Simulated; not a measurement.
Runs of the program on ZrO2. The typed cell holds 9 atoms: a = 5.421 Å, b = 5.426 Å, c = 5.743 Å, α = 107.33°, β = 107.32°, γ = 110.93°. The cell comes from a database or a generator and needn't be the stable form of this composition.

```csv
task,level,potentials or basis,U,cell,k mesh,cutoff (eV),points for each segment of the path,hubbard projectors,double counting,mesh quality,gap on the mesh (eV),pressure (GPa),relaxed volume (Å³/atom),largest force (eV/Å)
single point,PBE,built-in PAW,-,as given,4 × 4 × 3,420,-,-,-,coarse,4.07,2.3,-,0.16
relaxation of cell and atoms,PBEsol,built-in PAW,-,relaxed,6 × 6 × 6,420,-,-,-,not flagged,4.06,0.0,(b),-
band structure,PBE,JTH PAW,-,as given,6 × 6 × 6,1380,10,-,-,not flagged,4.06,2.1,-,0.13
band structure,LDA+U,built-in PAW,Zr d U = 6.2 eV,as given,6 × 6 × 6,420,10,ortho-atomic (the default),fll (the default),not flagged,4.90,-0.3,-,0.29
relaxation of cell and atoms,BLYP,built-in PAW,-,relaxed,6 × 6 × 6,420,-,-,-,not flagged,(a),0.0,15.55,0.01
```

Alike in all rows: no spin polarisation; smearing fermi-dirac 0.05 eV.

Task: Fill in the values left out.

Result: (a) 3.97; (b) 14.72.

Caveats: some runs use coarse meshes; the PAW data sets come from PBE, with cores solved anew for the run's functional, which leaves a small shift of forces and pressure (some runs); the plane-wave basis is chosen anew once the cell has moved, so the energies of steps on either side of that aren't comparable (some runs); odd divisions of the mesh miss points on the zone boundary, where band edges often lie, so the gap on the mesh can be too wide (some runs).

A k mesh can miss the band edges, and the runs leave out spin-orbit coupling on Zr.

Wall-clock times with 9 atoms in the input: PBE single point, 2.1 s; LDA+U band structure, 21 s; PBEsol cell relaxation, 67 s; BLYP cell relaxation, 68 s; PBE band structure, 81 s. They ran on 4 threads of Arm Neoverse V2. Launch command: `dft run input.yaml --threads 4 --pin off --max-ram 11264MiB --backend cpu --events-out ev --progress --plain --runs-dir out`. The times give a sense of scale, and aren't a controlled comparison. The hosts were shared, and the program was a development build.
